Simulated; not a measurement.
# F on a Mo(100) slab cut from the Im-3m phase: an adsorbate along a line and in height, part 2 of 2

Aim: map the energy of F on a Mo(100) slab cut from the Im-3m phase (4 atoms of substrate and one adsorbate in a 1 × 1 cell) over two coordinates, and find its wells, ridges and stiffness.

DFT PBE, scalar-relativistic, plane waves, PAW. The steps go on from the part before.

## (6) Point (0.53 Å, 3.17 Å)

The COD entry's cell or inner coordinates are ideal or old and differ from later refinements, so a difference from it is no clean test against experiment.

input.yaml reads:

```yaml
crystal:
  lattice:
    - [3.1604678736, 0.0, 0.0]
    - [0.0, 3.1604678736, 0.0]
    - [0.0, 0.0, 21.5883895098]
  atoms:
    - { symbol: Mo, position: [0.5, 0.5, 0.18528478] }
    - { symbol: Mo, position: [0.0, 0.0, 0.2584831042] }
    - { symbol: Mo, position: [0.5, 0.5, 0.3340309611] }
    - { symbol: Mo, position: [0.0, 0.0, 0.3978244651] }
    - { symbol: F, position: [0.1666666667, 0.0, 0.5446626533], spin: 1.0 }
basis:
  ecutwfc: 420
kpoints:
  mp_grid: { grid: [8, 8, 1] }
hamiltonian:
  xc: pbe
  pseudopotentials: { kind: paw, paw: { folder: soft_1 } }
scf:
  occupations: { method: gaussian, width: 0.1 }
output:
  forces: true
  eigenvalues: true
  populations: true
magnetization:
  spin_polarized: true
efield:
  axis: 3
  dipole_correction: true
  ramp_width: 0.04
```

Started as:

```console
> dft run input.yaml --threads 1 --pin off --max-ram 3072MiB --backend cpu --events-out ev --progress --plain --runs-dir out
```

The program printed (excerpt; [...] marks lines left out):

```text
Warning: RAYON_NUM_THREADS=1 ignored (pool sized by the plan → 1); use --threads N
[...]
Pseudopotentials: kind: paw
Pseudopotential: Mo, paw, valence charge 14, recommended cutoff 420 eV (normal), <dir>
Pseudopotential: F, paw, valence charge 7, recommended cutoff 420 eV (normal), <dir>
Functional definition: PBE
[...]
Crystal: 5 atoms, lattice volume = 215.637 Å³
Basis set: ecut = 420 eV, 4241 PW (Γ), exchange–correlation on 48×48×300 points (8 copies of the dense FFT grid, shifted against one another)
Bands: 39, of which v1, the nominal top of the filled ones, is band 32 counted from 1 (31 counted from 0)
Symmetry: 2 space group operations
k-points: 25 of 64 (time reversal used)
[...]
Starting moments: Σ|m| = 1 μB on 1 of 5 sites
[...]
Free energy (F): -20625.753372 eV
[...]
E sigma→0 (E₀):  -20625.734903 eV
Entropy (-TS):   -0.036938 eV (-7.388 meV/atom)
Fermi energy:    1.363734 eV
Dipole field:    D = -0.303996 V/Å  (p = -0.362267 e·Å, saw-weighted, corrected)
Work function:   Φ+ = 10.4109 eV   Φ− = 3.8481 eV
Levels:          The Fermi level and band energies are counted from a zero that moves with the ramp; work functions are not
[...]
--- Forces (eV/Å), atoms counted from 1 ---
  atom   1  Mo     0.00516267     0.00000000     1.77390721
  atom   2  Mo    -0.00976746     0.00000000    -1.81667339
  atom   3  Mo    -0.01020293     0.00000000    -0.33936727
  atom   4  Mo     0.11065399     0.00000000     1.61037507
  atom   5  F     -0.09584633     0.00000000    -1.22821533
[...]
--- Band table (eV; the first three rows and the last of 50) ---
[...]
--- Löwdin populations: 5 sites ---
  site symbol       q [e]    m [muB]
     0     Mo     14.0129    -0.0199
     1     Mo     13.8414     0.0052
     2     Mo     13.8711    -0.0155
     3     Mo     13.7431     0.0815
     4      F      7.2375     0.6526
  spilling = 0.004665 (of n_electrons = 63.000000)
```

Run time: 28 s. Hardware: 1 thread of AMD EPYC 9R45 (Zen 5), shared host; peak memory 0.62 GiB.

Read from this run: work function 10.41 eV (top face), 3.85 eV (bottom face); dipole along +c -0.362 e·Å per cell.

## (7) The run at (0.53 Å, 1.94 Å)

input.yaml: that of step 6 with these lines changed.

```diff
@@ -10,3 +10,3 @@
     - { symbol: Mo, position: [0.0, 0.0, 0.3978244651] }
-    - { symbol: F, position: [0.1666666667, 0.0, 0.5446626533], spin: 1.0 }
+    - { symbol: F, position: [0.1666666667, 0.0, 0.4876875834], spin: 1.0 }
 basis:
```

Started as:

```console
> dft run input.yaml --threads 1 --pin off --max-ram 3072MiB --backend cpu --events-out ev --progress --plain --runs-dir out
```

The program printed (excerpt; [...] marks lines left out):

```text
Warning: RAYON_NUM_THREADS=1 ignored (pool sized by the plan → 1); use --threads N
[...]
[... 4 set-up lines as earlier in the session ...]
[...]
Crystal: 5 atoms, lattice volume = 215.637 Å³
Basis set: ecut = 420 eV, 4241 PW (Γ), exchange–correlation on 48×48×300 points (8 copies of the dense FFT grid, shifted against one another)
Bands: 39, of which v1, the nominal top of the filled ones, is band 32 counted from 1 (31 counted from 0)
[... 1 set-up line as earlier in the session ...]
k-points: 25 of 64 (time reversal used)
[...]
Starting moments: Σ|m| = 1 μB on 1 of 5 sites
[...]
SCF iter   1: F=—  HF=-20632.283940 eV  |F-HF|=—  |Δ(HF+E_count)|=         —  Δρ=4.86e-2 (↑3.39e-2 ↓4.86e-2)  dr2=3.38e1  dr2_m=1.07e0  M=0.019 μB ∫|m|=0.138 μB  β_m=0.31  ethr=3.10e-3  p=-0.000 e·Å  D=-1.51e-8 V/Å  ΔV_dip=0.00 eV  dr2_dipole=5.65e0  V_vac-E_F(+/−)=6.10/6.10 eV  ⟨swp⟩=9.0 [...]
WARN: the starting moments were not kept: the SCF closed with an absolute magnetisation of 1.2e-4 μB, where they sum to 1 μB in size (1 site). That is at most 0.1 of that sum. Measured as dr2_m measures the in/out step, that magnetisation stands 1.5e-9 eV from none, at or under the [...]
Free energy (F): -20629.296999 eV
[...]
E sigma→0 (E₀):  -20629.285857 eV
Entropy (-TS):   -0.022283 eV (-4.457 meV/atom)
Fermi energy:    2.171102 eV
Dipole field:    D = -0.201987 V/Å  (p = -0.240704 e·Å, saw-weighted, corrected)
Work function:   Φ+ = 8.2065 eV   Φ− = 3.8459 eV
Levels:          The Fermi level and band energies are counted from a zero that moves with the ramp; work functions are not
[...]
--- Forces (eV/Å), atoms counted from 1 ---
  atom   1  Mo    -0.00765650     0.00000000     1.85937101
  atom   2  Mo     0.03233253     0.00000000    -2.20740510
  atom   3  Mo    -0.18381982     0.00000000    -0.93443923
  atom   4  Mo     0.75470342     0.00000000     3.83485356
  atom   5  F     -0.59556159     0.00000000    -2.55237923
[...]
--- Band table (eV; the first three rows and the last of 50) ---
[...]
--- Löwdin populations: 5 sites ---
  site symbol       q [e]    m [muB]
     0     Mo     14.0103    -0.0001
     1     Mo     13.8597     0.0000
     2     Mo     13.9300    -0.0000
     3     Mo     13.4908     0.0000
     4      F      7.3807     0.0000
  spilling = 0.005213 (of n_electrons = 63.000000)
```

Wall time 26 s (1 thread of AMD EPYC 9R45 (Zen 5), shared host); peak memory 0.62 GiB.

This gives work function 8.21 eV (top face), 3.85 eV (bottom face); dipole along +c -0.241 e·Å per cell.

## (8) Point (0.53 Å, 2.67 Å)

input.yaml: that of step 7 with these lines changed.

```diff
@@ -10,3 +10,3 @@
     - { symbol: Mo, position: [0.0, 0.0, 0.3978244651] }
-    - { symbol: F, position: [0.1666666667, 0.0, 0.4876875834], spin: 1.0 }
+    - { symbol: F, position: [0.1666666667, 0.0, 0.5215020558], spin: 1.0 }
 basis:
```

Started as:

```console
> dft run input.yaml --threads 1 --pin off --max-ram 3072MiB --backend cpu --events-out ev --progress --plain --runs-dir out
```

The program printed (excerpt; [...] marks lines left out):

```text
[...]
SCF converged after 21 iterations
Magnetization: 0.5348 μB (31.7674 up, 31.2326 down)
Absolute magnetization: 0.9099 μB (∫|ρ↑−ρ↓|, with the PAW one-centre terms)
Spin contamination: 0.1067 ħ² per cell (⟨S²⟩ above its minimum at these occupations)
Per-site moments (μB) at R_I (Å): [(-0.09327309825980787, 1.1290312542858825), (0.033002065401435486, 1.1290312542858825), (-0.032800698361376376, 1.0828384840602445), (0.21917955042599285, 1.0828384840602445), (0.40071932384664993, 1.1226034170415315)]
Free energy (F): -20626.680157 eV
[...]
E sigma→0 (E₀):  -20626.663528 eV
Entropy (-TS):   -0.033256 eV (-6.651 meV/atom)
Fermi energy:    1.326289 eV
Dipole field:    D = -0.304595 V/Å  (p = -0.362981 e·Å, saw-weighted, corrected)
Work function:   Φ+ = 10.4292 eV   Φ− = 3.8534 eV
Levels:          The Fermi level and band energies are counted from a zero that moves with the ramp; work functions are not
[...]
--- Forces (eV/Å), atoms counted from 1 ---
  atom   1  Mo     0.00941101     0.00000000     1.80923677
  atom   2  Mo    -0.01638686     0.00000000    -1.93948066
  atom   3  Mo    -0.04073320     0.00000000    -0.54564924
  atom   4  Mo     0.35507127     0.00000000     3.34468702
  atom   5  F     -0.30736400     0.00000000    -2.66878290
[...]
--- Band table (eV; the first three rows and the last of 50) ---
[...]
--- Löwdin populations: 5 sites ---
  site symbol       q [e]    m [muB]
     0     Mo     14.0095    -0.1348
     1     Mo     13.8498     0.0421
     2     Mo     13.8868    -0.0517
     3     Mo     13.6427     0.2699
     4      F      7.3033     0.4099
  spilling = 0.004887 (of n_electrons = 63.000000)
```

Run time: 27 s. Hardware: 1 thread of AMD EPYC 9R45 (Zen 5), shared host; peak memory 0.61 GiB.

From the log: work function 10.43 eV (top face), 3.85 eV (bottom face); dipole along +c -0.363 e·Å per cell.

## (9) Point (0.53 Å, 3.87 Å)

input.yaml: that of step 8 with these lines changed.

```diff
@@ -10,3 +10,3 @@
     - { symbol: Mo, position: [0.0, 0.0, 0.3978244651] }
-    - { symbol: F, position: [0.1666666667, 0.0, 0.5215020558], spin: 1.0 }
+    - { symbol: F, position: [0.1666666667, 0.0, 0.5770874897], spin: 1.0 }
 basis:
```

Started as:

```console
> dft run input.yaml --threads 1 --pin off --max-ram 3072MiB --backend cpu --events-out ev --progress --plain --runs-dir out
```

The program printed (excerpt; [...] marks lines left out):

```text
[...]
SCF converged after 14 iterations
Magnetization: 0.7792 μB (31.8896 up, 31.1104 down)
Absolute magnetization: 0.8198 μB (∫|ρ↑−ρ↓|, with the PAW one-centre terms)
Spin contamination: 0.0828 ħ² per cell (⟨S²⟩ above its minimum at these occupations)
Per-site moments (μB) at R_I (Å): [(-0.0002670143867023503, 1.1290312542858825), (-0.0002520680596943621, 1.1290312542858825), (-0.0007549288361009006, 1.0828384840602445), (-0.0005743221936942278, 1.0828384840602445), (0.7927108869914891, 1.30369299786)]
Free energy (F): -20625.210556 eV
[...]
E sigma→0 (E₀):  -20625.196317 eV
Entropy (-TS):   -0.028479 eV (-5.696 meV/atom)
Fermi energy:    1.394276 eV
Dipole field:    D = -0.306079 V/Å  (p = -0.364750 e·Å, saw-weighted, corrected)
Work function:   Φ+ = 10.4423 eV   Φ− = 3.8344 eV
Levels:          The Fermi level and band energies are counted from a zero that moves with the ramp; work functions are not
Vacuum region:   at the solve's end the planar-averaged density reaches 1.39e-5 e/Å³ inside the ramp window [0.8149, 0.9475] (bound 1e-5 e/Å³)
[...]
--- Forces (eV/Å), atoms counted from 1 ---
  atom   1  Mo     0.00038173     0.00000000     1.77087189
  atom   2  Mo    -0.00116699     0.00000000    -1.80436122
  atom   3  Mo    -0.00109747     0.00000000    -0.17648977
  atom   4  Mo     0.01997028     0.00000000     0.67944857
  atom   5  F     -0.01808890     0.00000000    -0.46943609
[...]
--- Band table (eV; the first three rows and the last of 50) ---
[...]
--- Löwdin populations: 5 sites ---
  site symbol       q [e]    m [muB]
     0     Mo     14.0149    -0.0009
     1     Mo     13.8355    -0.0007
     2     Mo     13.8657    -0.0015
     3     Mo     13.8211    -0.0058
     4      F      7.1770     0.7914
  spilling = 0.004535 (of n_electrons = 63.000000)
```

Wall time 19 s (1 thread of AMD EPYC 9R45 (Zen 5), shared host); peak memory 0.62 GiB.

Read from this run: work function 10.44 eV (top face), 3.83 eV (bottom face); dipole along +c -0.365 e·Å per cell.

## (10) Energy over the grid

27 points were computed, 13 more follow by symmetry, and 8 have no value (skipped by design, atoms too close, or no result). Energies in eV, from the lowest computed point:

```csv
"height of F5 above the plane of Mo4 (Å) ↓, position of F5 along the first surface vector, from above Mo4 (Å) →",0.00,0.53,1.05,1.58,2.11,2.63
3.87,4.33,4.34,4.35,4.35,4.35,4.34
3.17,3.76,3.79,3.85,3.87,3.85,3.79
2.67,2.78,2.87,3.04,3.12,3.04,2.87
2.27,1.27,1.45,1.82,2.00,1.82,1.45
1.94,0.09,0.25,0.65,0.87,0.65,0.25
1.61,1.34,0.64,0.04,0.00,0.04,0.64
1.28,–,–,1.52,0.05,1.52,–
0.95,–,–,–,1.73,–,–
```

Geometry at the lowest point:

```xyz
5
Lattice="3.160 0.000 0.000 0.000 3.160 0.000 0.000 0.000 21.588" Properties=species:S:1:pos:R:3 pbc="T T T"
Mo    1.580    1.580    4.000
Mo    0.000    0.000    5.580
Mo    1.580    1.580    7.211
Mo    0.000    0.000    8.588
F     1.580    0.000   10.198
```

The magnetic moment (μB per cell) at each point:

```tsv
height of F5 above the plane of Mo4 (Å) ↓, position of F5 along the first surface vector, from above Mo4 (Å) →	0.00	0.53	1.05	1.58	2.11	2.63
3.87	0.78	0.78	0.78	0.78	0.78	0.78
3.17	0.71	0.70	0.69	0.69	0.69	0.70
2.67	0.53	0.53	0.55	0.55	0.55	0.53
2.27	0.00	0.00	0.00	0.00	0.00	0.00
1.94	0.00	0.00	0.00	0.00	0.00	0.00
1.61	0.00	0.00	0.00	0.00	0.00	0.00
1.28	–	–	0.00	0.00	0.00	–
0.95	–	–	–	0.00	–	–
```

## (11) Summary of results

This closing draws on all 2 parts.

| quantity | value |
| --- | --- |
| lowest point | (1.58 Å, 1.61 Å) [nearest 2 Mo at 2.26 Å] |
| highest computed point (blank points may lie higher) | (1.58 Å, 3.87 Å), 4.35 eV above the lowest |
| magnetic moment (μB per cell) | 0.00 at (0.00 Å, 1.61 Å) to 0.78 at (1.58 Å, 3.87 Å); 0.00 at the lowest point |
| time for all points | 9.7 min on 1 thread, shared host |

The lowest computed point is at (1.58 Å, 1.61 Å) [nearest 2 Mo at 2.26 Å]. The highest computed point, (1.58 Å, 3.87 Å), lies 4.35 eV above the lowest. The host is rigid and the atom is kept to this plane, so wells and barriers of the map are not those of diffusion.
